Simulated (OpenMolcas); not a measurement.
**Th³⁺ among point charges: CASSCF levels and susceptibility**

How does a field of 7 point charges split the states of Th³⁺, and what χT follows?

The numbers are computed with OpenMolcas 26.06 (state-averaged CASSCF, spin-orbit coupling by RASSI with atomic mean-field integrals), except any that are marked as measured or tabulated.

1 further run of the same task is left out (it didn't finish).

### 1 What is computed

```
Species                           : Th³⁺ (thorium, Z = 90, 87 electrons)
Basis                             : ANO-RCC-VDZP [8s7p5d3f1g], 84 functions
Scalar Hamiltonian                : DKH2, point nucleus
Inactive shells                   : 1s 2s 2p 3s 3p 3d 4s 4p 4d 4f 5s 5p 5d 6s 6p
Active space                      : 1 electron in 7 orbitals (5f)
Some configurations of this space : 5f
Orbitals                          : optimised for the highest spin of each parity, averaged over all roots
```

Outer shells as boxes (Hund's rule):

5f
```
5f [↑ ][  ][  ][  ][  ][  ][  ]
```

The ion sits among 7 point charges of -1 e arranged as a pentagonal bipyramid (D5h), 2.22 Å from the ion, with the axial distance 2.642 Å. The active orbitals were held to one l.

Each step is its own input file, run in one work folder so that later steps find the files of earlier ones. Labels, J, g values, rates, χT and fits are worked out afterwards by a script from the matrices that RASSI stores.

### 2 One- and two-electron integrals

Contents of a.inp:

```
&GATEWAY
Coord
1

Th 0.0 0.0 0.0
Basis=ANO-RCC-VDZP
Group=NoSym
NoMove
AngMom=0.0 0.0 0.0
AMFI
XField
7 Angstrom 0
2.220000 0.000000 0.000000 -1.000000
0.686018 2.111345 0.000000 -1.000000
-1.796018 1.304883 0.000000 -1.000000
-1.796018 -1.304883 0.000000 -1.000000
0.686018 -2.111345 0.000000 -1.000000
0.000000 0.000000 2.641800 -1.000000
0.000000 0.000000 -2.641800 -1.000000
&SEWARD
```

The run is started by

```
$ OMP_NUM_THREADS=1 MOLCAS_MEM=2252 MOLCAS_PROJECT=a pymolcas a.inp > a.log
```

The log of the run:

```text
Basis set label: TH.ANO-RCC...8S7P5D3F1G.

      Electronic valence basis set:
      ------------------
      Associated Effective Charge  90.000000 au
      Associated Actual Charge     90.000000 au
      Nuclear Model: Point charge

      Shell  nPrim  nBasis  Cartesian Spherical Contaminant
         s      27       8        X
         p      24       7        X
         d      18       5                 X
         f      14       3                 X
         g       6       1                 X
                  Relativistic Douglas-Kroll-Hess integrals:
                    - DKH order of Hamiltonian: 2
                    - DKH order of Properties : 0
                  Atomic mean-field integrals
```

### 3 CASSCF: doublets, 7 roots

Contents of a.inp:

```
&RASSCF
FileOrb=start.orb
Symmetry=1
Spin=2
nActEl=1 0 0
Inactive=43
Ras2=7
CIRoot=7 7 1
SDav=7
CIMx=300
Iter=120 100
PrWF=0.3
OrbListing=Nothing
MaxOrb=0
SupSym
1
21 24 25 26 27 28 29 30 44 45 46 47 48 49 50 69 70 71 72 73 74 75
>>> COPY $Project.JobIph JOB001
```

The run is started by

```
$ OMP_NUM_THREADS=1 MOLCAS_MEM=2252 MOLCAS_PROJECT=a pymolcas a.inp > a.log
```

start.orb holds the contracted functions of the basis, ordered by shell, or the orbitals of the step before.

The log of the run:

```text
Wave function specifications:
      -----------------------------

      Number of closed shell electrons          86
      Number of electrons in active shells       1
      Max number of holes in RAS1 space          0
      Max nr of electrons in RAS3 space          0
      Number of inactive orbitals               43
      Number of active orbitals                  7
      Number of secondary orbitals              34
      Spin quantum number                      0.5
      State symmetry                             1
Orbital specifications:
      -----------------------

      Symmetry species                           1
                                                 a
      Frozen orbitals                            0
      Inactive orbitals                         43
      Active orbitals                            7
      RAS1 orbitals                              0
      RAS2 orbitals                              7
      RAS3 orbitals                              0
      Secondary orbitals                        34
      Deleted orbitals                           0
      Number of basis functions                 84
      Number of CSFs                             7
      Number of root(s) required                 7
      Iter CI   SX   CI       RASSCF       Energy    max ROT     max BLB   max BLB  Level Ln srch  Step   QN
          iter iter root      energy       change     param      element    value   shift minimum  type update
 Nr of preliminary CI iterations:   1
      Total energies have been shifted. Add               -26000.00 au
        1   1    7    0  -423.92986106    0.00E+00   5.76E-02   41  56 1 -6.43E-02*  0.00   0.00    SX    NO
        2   1    6    0  -423.93744641   -7.59E-03*  1.11E-02   38  67 1  1.17E-02*  0.00   0.00    SX    NO
        3   1    5    0  -423.93771714   -2.71E-04*  1.75E-03   41  56 1 -3.16E-03*  0.00   0.00    SX    NO
        4   1    5    0  -423.93773172   -1.46E-05*  7.27E-04   35  64 1  7.39E-04*  0.00   0.00    SX    NO
        5   1    5    0  -423.93773263   -9.09E-07*  1.17E-04   41  56 1 -1.95E-04*  0.00   0.83    QN   YES
        6   1    4    0  -423.93773270   -6.58E-08* -8.95E-06   41  53 1  2.04E-05   0.00   1.06    QN   YES
        7   1    3    0  -423.93773270   -7.17E-10  -8.53E-07   43  58 1  2.59E-06   0.00   1.07    QN   YES
      Convergence after  7 iterations
        8   1    3    0  -423.93773270    7.64E-11  -8.53E-07   43  55 1 -2.54E-07   0.00   1.07    QN   YES
      Natural orbitals and occupation numbers for root  1
      sym 1:  -0.000000   0.000000  -0.000000   0.000000  -0.000000   1.000000  -0.000000
      Natural orbitals and occupation numbers for root  2
      sym 1:  -0.000000   1.000000  -0.000000  -0.000000  -0.000000   0.000000  -0.000000
      Natural orbitals and occupation numbers for root  3
      sym 1:  -0.000000  -0.000000   1.000000  -0.000000   0.000000   0.000000   0.000000
::    RASSCF root number  1 Total energy: -26423.96750864
::    RASSCF root number  2 Total energy: -26423.96750864
::    RASSCF root number  3 Total energy: -26423.94945568
::    RASSCF root number  4 Total energy: -26423.94945566
::    RASSCF root number  5 Total energy: -26423.94181817
::    RASSCF root number  6 Total energy: -26423.89419106
::    RASSCF root number  7 Total energy: -26423.89419105
```

### 4 State interaction with spin-orbit coupling

Contents of a.inp:

```
&RASSI
NrOfJobIphs=1 7
1 2 3 4 5 6 7
IphNames
JOB001
EJob
SpinOrbit
DIPRint=1.0
SOCoupling=1000.0
Subsets=2
Property=9
'ANGMOM' 1 'ANGMOM' 2 'ANGMOM' 3 'MLTPL  1' 1 'MLTPL  1' 2 'MLTPL  1' 3
'AMFI' 1 'AMFI' 2 'AMFI' 3
SOProperty=3
'ANGMOM' 1 'ANGMOM' 2 'ANGMOM' 3
```

The log of the run:

```text
SPIN-FREE ENERGIES:
  (Shifted by EMIN (a.u.) =     -26423.9675086392)

 SF State       Relative EMIN(au)   Rel lowest level(eV)    D:o, cm**(-1)      L_eff

     1             0.0000000000        0.0000000000              0.0000         3.0
     2             0.0000000015        0.0000000412              0.0003         3.0
     3             0.0180529629        0.4912461454           3962.1674         3.0
     4             0.0180529764        0.4912465134           3962.1703         3.0
     5             0.0256904666        0.6990732102           5638.4057         3.0
     6             0.0733175777        1.9950729251          16091.3483         3.0
     7             0.0733175901        1.9950732641          16091.3511         3.0
     Dipole printing threshold changed to   1.00000000E+00

++ Dipole transition strengths (spin-free states):
   -----------------------------------------------
     for osc. strength at least  1.00000000E+00

  ( Max oscillator strength is only    1.9834463012411025E-031 )
--
Eigenvalues of complex Hamiltonian:
   -----------------------------------
  (Shifted by EMIN (a.u.) =     -26423.9675086392)

 SO State       Relative EMIN(au)   Rel lowest level(eV)    D:o, cm**(-1)     J-value

     1            -0.0017183530        0.0000000000              0.0000         2.3
     2            -0.0017183530        0.0000000000              0.0000         2.3
     3             0.0014154305        0.0852745931            687.7860         2.4
     4             0.0014154305        0.0852745931            687.7860         2.4
     5             0.0166374190        0.4994860027           4028.6263         2.7
     6             0.0166374190        0.4994860027           4028.6263         2.7
     7             0.0190349936        0.5647273302           4554.8331         3.0
     8             0.0190349936        0.5647273302           4554.8331         3.0
     9             0.0263819510        0.7646482254           6167.3039         3.3
    10             0.0263819510        0.7646482254           6167.3039         3.3
    11             0.0712145179        1.9846045213          16006.9150         1.5
    12             0.0712145179        1.9846045213          16006.9150         1.5
    13             0.0754656162        2.1002827990          16939.9232         1.4
    14             0.0754656162        2.1002827990          16939.9232         1.4
Weights of the five most important spin-orbit-free states for each spin-orbit state.

 SO State  Total energy (au)           Spin-free states, spin, and weights
 -------------------------------------------------------------------------------------------------------
    1        -0.001718       1 0.5  0.4938    2 0.5  0.4938    3 0.5  0.0062    4 0.5  0.0062    5 0.5  0.0000
    2        -0.001718       1 0.5  0.4938    2 0.5  0.4938    3 0.5  0.0062    4 0.5  0.0062    5 0.5  0.0000
    3         0.001415       2 0.5  0.4997    1 0.5  0.4997    6 0.5  0.0003    7 0.5  0.0003    4 0.5  0.0000
    4         0.001415       2 0.5  0.4997    1 0.5  0.4997    6 0.5  0.0003    7 0.5  0.0003    4 0.5  0.0000
    5         0.016637       3 0.5  0.4645    4 0.5  0.4645    5 0.5  0.0710    1 0.5  0.0000    2 0.5  0.0000
    6         0.016637       3 0.5  0.4645    4 0.5  0.4645    5 0.5  0.0710    1 0.5  0.0000    2 0.5  0.0000
    7         0.019035       4 0.5  0.4938    3 0.5  0.4938    2 0.5  0.0062    1 0.5  0.0062    5 0.5  0.0000
    8         0.019035       4 0.5  0.4938    3 0.5  0.4938    2 0.5  0.0062    1 0.5  0.0062    5 0.5  0.0000
    9         0.026382       5 0.5  0.9290    4 0.5  0.0355    3 0.5  0.0355    6 0.5  0.0000    7 0.5  0.0000
   10         0.026382       5 0.5  0.9290    4 0.5  0.0355    3 0.5  0.0355    6 0.5  0.0000    7 0.5  0.0000
   11         0.071215       6 0.5  0.4997    7 0.5  0.4997    2 0.5  0.0003    1 0.5  0.0003    5 0.5  0.0000
   12         0.071215       6 0.5  0.4997    7 0.5  0.4997    2 0.5  0.0003    1 0.5  0.0003    5 0.5  0.0000
```

These steps took 3.5 s in all on 1 thread of Arm Neoverse V1, shared host.

States without spin-orbit coupling:

```tsv
state	degeneracy	E (cm-1)	free-ion L (%)
doublet	2	0	F (100)
doublet	2	3962	F (100)
doublet	1	5638	F (100)
doublet	2	16091	F (100)
```

With spin-orbit coupling:

```csv
E (cm-1),Degeneracy,2S+1,J,abs mJ (%),g
0.0,2,2,2.71,3/2 (100),0.00 0.00 2.02
687.8,2,2,3.35,5/2 (100),0.00 0.00 6.00
4029,2,2,2.71,1/2 (100),0.14 1.64 1.64
4555,2,2,3.33,3/2 (100),0.00 0.00 3.98
6167,2,2,3.33,1/2 (100),1.86 3.64 3.64
16007,2,2,2.68,5/2 (100),0.00 0.00 4.00
16940,2,2,3.50,7/2 (100),0.00 0.00 8.00
```

Principal g values are given for doublets only; a zero marks a field direction without first-order Zeeman splitting.

Powder χT (cm³ K/mol): 0.13 at 2 K, 0.13 at 5 K, 0.13 at 10 K, 0.14 at 20 K, 0.15 at 50 K, 0.18 at 100 K, 0.21 at 150 K, 0.24 at 200 K, 0.28 at 250 K, 0.32 at 300 K.

### 5 Summary of results

| quantity | value |
| --- | --- |
| method | CASSCF |
| spin-free ground state | doublet, 2-fold in its orbital part |
| first state of the same spin within the active space | doublet at 3960 cm⁻¹ |
| lowest level | 2-fold, g = 0.00, 0.00, 2.02 |
| next level | 687.8 cm⁻¹ |
| χT at 300 K | 0.32 cm³ K/mol |
| effective moment at 300 K | 1.59 μB |

The spin-free ground state (doublet) comes to 100 % from free-ion F terms and keeps the highest spin of the shell. This is an electrostatic model: the charges have no orbitals.
